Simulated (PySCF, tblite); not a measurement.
**PhSiCl2(SeBu): geometry, infrared bands, NMR shifts and electronic excitations**

Wanted: the infrared bands, NMR shifts and electronic excitations of PhSiCl2(SeBu) (`CCCC[Se][Si](Cl)(Cl)c1ccccc1`), by calculation.

Computed with tblite 0.8.0 and PySCF 2.14.0, with density-fitted response routines of our own, on a single molecule in the gas phase. Atoms count from 0, in the outputs and in this text.

**What was measured.**

U. Herzog, Habilitationsschrift, TU Bergakademie Freiberg, 2002/2003 reports, for a solution: ²⁹Si shift of Si5 against TMS 8.1 ppm; ⁷⁷Se shift of Se4 against Me2Se -9 ppm.

How close the calculation comes is told below.

### Step 1. Starting geometry

28 atoms, charge 0, multiplicity 1; geometry from: force field or distance geometry start.

Bonds of the start (Å): C0–C1 1.53, C1–C2 1.54, C2–C3 1.53, C3–Se4 1.97, Se4–Si5 2.28, Si5–Cl6 2.03, Si5–Cl7 2.03, Si5–C8 1.90, C8–C9 1.39, C9–C10 1.38, C10–C11 1.38, C11–C12 1.38, C12–C13 1.37, C13–C8 1.40, C0–H14 1.10, C0–H15 1.08, C0–H16 1.09, C1–H17 1.08, C1–H18 1.08, C2–H19 1.09, C2–H20 1.09, C3–H21 1.08, C3–H22 1.10, C9–H23 1.08, C10–H24 1.08, C11–H25 1.07, C12–H26 1.09, C13–H27 1.08.

### Step 2. Optimising the geometry with GFN2-xTB

What the job is given:

```
{"job": {"kind": "relax", "xc": "GFN2-xTB", "basis": "xTB"}, "charge": 0, "multiplicity": 1}
C     -3.757900    -0.871700     1.315500
C     -3.187600    -0.310700     0.014600
C     -1.673400    -0.575600    -0.070900
C     -1.084000    -0.036000    -1.372500
Se    -1.142900     1.932200    -1.518200
Si     0.413900     2.429900     0.077400
Cl    -0.367300     2.467700     1.953200
Cl     1.123400     4.291200    -0.334800
C      1.820100     1.148800     0.011900
C      1.950600     0.167500     0.989700
C      2.940200    -0.795200     0.880800
C      3.805200    -0.789900    -0.196300
C      3.678900     0.189700    -1.163700
C      2.696600     1.145700    -1.074200
H     -4.838500    -0.667800     1.368500
H     -3.610600    -1.942600     1.387800
H     -3.292200    -0.400800     2.181700
H     -3.360700     0.756500    -0.023900
H     -3.685500    -0.768500    -0.825500
H     -1.485200    -1.646500    -0.028100
H     -1.184400    -0.109600     0.786400
H     -1.639200    -0.407400    -2.227500
H     -0.028300    -0.320900    -1.450900
H      1.280800     0.152500     1.833000
H      3.037500    -1.546300     1.649900
H      4.570400    -1.539800    -0.272900
H      4.360900     0.203000    -2.016000
H      2.596200     1.904200    -1.832600
```

Launch:

```console
$ OMP_NUM_THREADS=2 python probes_run.py task.json out
```

This one command runs all jobs of the session in turn.

What it wrote:

```text
step      E/eV     max force
  0   -1160.60168    0.911
  1   -1160.62637    0.250
  2   -1160.62843    0.082
  3   -1160.62934    0.045
  4   -1160.62969    0.031
  5   -1160.62987    0.030
  6   -1160.63000    0.024
  7   -1160.63010    0.022
  8   -1160.63016    0.015
  9   -1160.63021    0.017
 10   -1160.63027    0.016
 11   -1160.63032    0.017
 12   -1160.63036    0.014
 13   -1160.63040    0.012
 14   -1160.63044    0.014
 15   -1160.63048    0.016
 16   -1160.63052    0.011
 17   -1160.63055    0.012
 18   -1160.63059    0.014
 19   -1160.63063    0.021
 20   -1160.63069    0.024
 21   -1160.63077    0.019
 22   -1160.63084    0.021
 23   -1160.63093    0.022
 24   -1160.63103    0.033
 25   -1160.63113    0.032
 26   -1160.63122    0.019
 27   -1160.63133    0.030
 28   -1160.63147    0.038
 29   -1160.63165    0.040
 30   -1160.63183    0.034
 31   -1160.63200    0.026
 32   -1160.63215    0.027
 33   -1160.63232    0.040
 34   -1160.63254    0.048
 35   -1160.63280    0.042
 36   -1160.63307    0.036
 37   -1160.63330    0.032
 38   -1160.63351    0.036
 39   -1160.63370    0.035
 40   -1160.63388    0.032
 41   -1160.63406    0.029
 42   -1160.63425    0.041
 43   -1160.63445    0.043
 44   -1160.63466    0.033
 45   -1160.63487    0.032
 46   -1160.63508    0.037
 47   -1160.63527    0.045
 48   -1160.63542    0.038
 49   -1160.63551    0.024
 50   -1160.63557    0.016
 51   -1160.63563    0.016
 52   -1160.63568    0.019
 53   -1160.63573    0.017
 54   -1160.63577    0.015
 55   -1160.63582    0.015
 56   -1160.63586    0.016
 57   -1160.63590    0.015
 58   -1160.63594    0.016
 59   -1160.63597    0.017
 60   -1160.63601    0.016
 61   -1160.63603    0.014
 62   -1160.63605    0.011
 63   -1160.63607    0.012
 64   -1160.63609    0.013
 65   -1160.63611    0.011
 66   -1160.63612    0.008
```

Step by step: (not every step is listed)

| step | energy from step 0 (eV) | largest force (eV/Å) |
| --- | --- | --- |
| 0 | 0.0000 | 0.9110 |
| 1 | -0.0247 | 0.2496 |
| 2 | -0.0267 | 0.0824 |
| 3 | -0.0277 | 0.0449 |
| 4 | -0.0280 | 0.0308 |
| 5 | -0.0282 | 0.0296 |
| 6 | -0.0283 | 0.0235 |
| 7 | -0.0284 | 0.0222 |
| 8 | -0.0285 | 0.0151 |
| 13 | -0.0287 | 0.0122 |
| 18 | -0.0289 | 0.0136 |
| 23 | -0.0293 | 0.0221 |
| 28 | -0.0298 | 0.0384 |
| 33 | -0.0306 | 0.0398 |
| 38 | -0.0318 | 0.0362 |
| 43 | -0.0328 | 0.0431 |
| 48 | -0.0337 | 0.0375 |
| 53 | -0.0340 | 0.0168 |
| 58 | -0.0343 | 0.0157 |
| 61 | -0.0343 | 0.0136 |
| 62 | -0.0344 | 0.0109 |
| 63 | -0.0344 | 0.0118 |
| 64 | -0.0344 | 0.0129 |
| 65 | -0.0344 | 0.0107 |
| 66 | -0.0344 | 0.0079 |

Distances of close pairs at the start and the end, largest changes first:

| bond | before (Å) | after (Å) | change (Å) |
| --- | --- | --- | --- |
| C1–C2 | 1.540 | 1.525 | -0.014 |
| C0–H14 | 1.101 | 1.087 | -0.014 |
| C1–H18 | 1.079 | 1.092 | +0.014 |
| C12–H26 | 1.092 | 1.080 | -0.012 |
| C3–Se4 | 1.974 | 1.986 | +0.011 |
| C1–H17 | 1.082 | 1.093 | +0.011 |
| C2–C3 | 1.527 | 1.518 | -0.010 |
| Si5–C8 | 1.903 | 1.894 | -0.009 |

The end geometry stands in the next job.

### Step 3. Harmonic vibrations with GFN2-xTB

What the job is given:

```
{"job": {"kind": "ir", "xc": "GFN2-xTB", "basis": "xTB"}, "charge": 0, "multiplicity": 1}
C     -3.693435    -0.732499     1.345037
C     -3.162638    -0.293732    -0.012584
C     -1.681513    -0.620910    -0.174073
C     -1.092952    -0.067316    -1.458688
Se    -1.110243     1.915594    -1.564974
Si     0.347455     2.347517     0.150286
Cl    -0.532677     2.260926     1.982827
Cl     1.018595     4.239794    -0.124514
C      1.773329     1.103306     0.065433
C      1.999532     0.162209     1.064685
C      3.026255    -0.757564     0.947463
C      3.841923    -0.749940    -0.171293
C      3.624803     0.178717    -1.175788
C      2.595572     1.093913    -1.059249
H     -4.752906    -0.504834     1.430992
H     -3.560247    -1.803746     1.481704
H     -3.165553    -0.215645     2.143429
H     -3.300065     0.785279    -0.121142
H     -3.729838    -0.781334    -0.808508
H     -1.545164    -1.706310    -0.184019
H     -1.128803    -0.230056     0.683022
H     -1.666358    -0.395407    -2.327185
H     -0.052358    -0.372033    -1.581879
H      1.369433     0.152228     1.941582
H      3.189454    -1.482963     1.730701
H      4.644250    -1.467021    -0.261231
H      4.256514     0.188720    -2.051547
H      2.424937     1.812763    -1.847824
```

What it wrote:

```text
mode    cm-1     km/mol
  1      10.3      0.04
  2      21.7      0.05
  3      25.7      0.06
  4      45.7      0.48
  5      65.1      0.21
  6      72.7      0.65
  7      91.0      3.25
  8     116.5      3.26
  9     120.5      1.22
 10     126.8      3.31
 11     142.8      6.56
 12     187.3      8.91
 13     231.5      0.06
 14     242.0      8.65
 15     260.2      0.66
 16     273.9      7.66
 17     281.7      0.49
 18     358.4      0.02
 19     408.5     26.50
 20     444.8     72.76
 21     452.5      0.80
 22     483.5    113.36
 23     507.9     95.19
 24     529.8     18.19
 25     588.7      0.68
 26     660.8      8.75
 27     690.6     22.78
 28     736.2      5.04
 29     769.0     18.62
 30     809.3      3.40
 31     879.5      0.00
 32     900.8      0.61
 33     907.3      0.48
 34     930.1      0.13
 35     933.2      5.44
 36     935.1      0.34
 37     974.3      0.12
 38    1044.0      3.35
 39    1053.0      1.84
 40    1084.8      0.90
 41    1091.0      0.70
 42    1118.4      3.67
 43    1123.0      0.49
 44    1136.7     38.35
 45    1181.8      0.02
 46    1184.8      2.27
 47    1206.8      6.20
 48    1214.7     21.71
 49    1246.4     16.83
 50    1275.9      1.01
 51    1285.0      6.35
 52    1299.4      0.26
 53    1313.2      0.09
 54    1365.8      1.16
 55    1416.6      2.82
 56    1420.0      7.90
 57    1426.8      2.46
 58    1459.3      3.30
 59    1482.0      3.62
 60    1486.9      0.70
 61    1503.5      2.32
 62    1505.1      1.70
 63    1576.8      0.68
 64    1590.3      2.68
 65    2949.0      9.18
 66    2958.6     14.79
 67    2965.2     62.68
 68    2971.3     13.09
 69    2977.4      4.53
 70    2987.7     52.50
 71    3029.8     49.07
 72    3036.3     39.49
 73    3044.1     31.94
 74    3072.5     14.64
 75    3077.7      1.45
 76    3083.2     22.42
 77    3089.4     66.47
 78    3096.2     45.02
```

The strongest bands and the atoms that carry them (share of the mass-weighted mode):

| cm⁻¹ | km/mol | atoms |
| --- | --- | --- |
| 445 | 72.8 | Si5 29 %, C8 29 %, C11 13 % |
| 484 | 113.4 | Si5 58 %, Cl6 21 % |
| 508 | 95.2 | Si5 64 %, Cl7 23 % |
| 2965 | 62.7 | H17 59 %, H18 12 %, H19 12 % |
| 2988 | 52.5 | H20 62 %, H18 19 % |
| 3030 | 49.1 | H15 84 % |
| 3089 | 66.5 | H26 32 %, H23 30 %, H24 24 % |
| 3096 | 45.0 | H25 41 %, H24 22 %, H26 21 % |

### Step 4. Relaxing the molecule at PBE0-D3(BJ)/def2-SVP

What the job is given:

```
{"job": {"xc": "PBE0", "basis": "def2-SVP", "d3": "d3bj", "grid": 1, "shake": 0.01, "kind": "geom"}, "charge": 0, "multiplicity": 1}
C     -3.673030    -0.758060     1.349220
C     -3.168320    -0.298260    -0.014740
C     -1.701710    -0.623230    -0.182730
C     -1.059720    -0.065060    -1.462210
Se    -1.113060     1.908910    -1.575530
Si     0.343550     2.352340     0.147900
Cl    -0.523100     2.258930     1.983070
Cl     1.034050     4.245250    -0.129570
C      1.771500     1.108710     0.084780
C      1.996840     0.159770     1.074710
C      3.017390    -0.760480     0.956290
C      3.847730    -0.749020    -0.164590
C      3.596520     0.188930    -1.185380
C      2.578890     1.096680    -1.052240
H     -4.757350    -0.515600     1.431250
H     -3.560770    -1.789690     1.489180
H     -3.163610    -0.204530     2.141370
H     -3.309320     0.791120    -0.115320
H     -3.731990    -0.789160    -0.806220
H     -1.570100    -1.699410    -0.179110
H     -1.145190    -0.229440     0.673380
H     -1.658790    -0.415750    -2.336330
H     -0.045260    -0.360470    -1.603460
H      1.364450     0.155510     1.935490
H      3.205360    -1.494880     1.734250
H      4.633770    -1.452960    -0.261450
H      4.252790     0.171540    -2.034730
H      2.432460     1.820300    -1.836450
```

What it wrote:

```text
step   0  E = -3998.99964251  max force = 0.045784
step   1  E = -3999.00815371  max force = 0.010654
step   2  E = -3999.00914065  max force = 0.004252
step   3  E = -3999.00923698  max force = 0.006128
step   4  E = -3999.00966393  max force = 0.002682
step   5  E = -3999.00975780  max force = 0.000857
step   6  E = -3999.00991297  max force = 0.001867
step   7  E = -3999.01021887  max force = 0.002791
step   8  E = -3999.01028396  max force = 0.002584
step   9  E = -3999.01037478  max force = 0.001033
step  10  E = -3999.01039940  max force = 0.000459
step  11  E = -3999.01039401  max force = 0.000894
step  12  E = -3999.01039128  max force = 0.000744
step  13  E = -3999.01039751  max force = 0.000353
optimisation converged
```

Wall time 5.7 min (2 threads of AMD EPYC 9R45, shared host); peak memory 3.1 GiB.

Relaxation path:

| step | energy from step 0 (eV) | largest force component (eV/Å) |
| --- | --- | --- |
| 0 | 0.0000 | 2.3543 |
| 1 | -0.2316 | 0.5479 |
| 2 | -0.2585 | 0.2186 |
| 3 | -0.2611 | 0.3151 |
| 4 | -0.2727 | 0.1379 |
| 5 | -0.2753 | 0.0441 |
| 6 | -0.2795 | 0.0960 |
| 7 | -0.2878 | 0.1435 |
| 8 | -0.2896 | 0.1329 |
| 9 | -0.2920 | 0.0531 |
| 10 | -0.2927 | 0.0236 |
| 11 | -0.2926 | 0.0460 |
| 12 | -0.2925 | 0.0383 |
| 13 | -0.2927 | 0.0182 |

Close pairs (by a distance rule), those that changed most:

| bond | before (Å) | after (Å) | change (Å) |
| --- | --- | --- | --- |
| C0–H15 | 1.047 | 1.102 | +0.055 |
| Se4–Si5 | 2.300 | 2.253 | -0.047 |
| Si5–Cl6 | 2.032 | 2.078 | +0.046 |
| C11–H25 | 1.060 | 1.093 | +0.033 |
| C3–H22 | 1.066 | 1.099 | +0.033 |
| Si5–C8 | 1.895 | 1.862 | -0.033 |
| Si5–Cl7 | 2.034 | 2.062 | +0.029 |
| C9–H23 | 1.068 | 1.093 | +0.025 |

The next job starts from the end point, and lists it.

| at the end point | value |
| --- | --- |
| point group (found at 0.08 Å tolerance) | C1 |
| rotational constants (GHz, main isotopes) | 0.419, 0.307, 0.267 |
| dipole moment (D) | 3.64 |

[end of part 1 of 3]
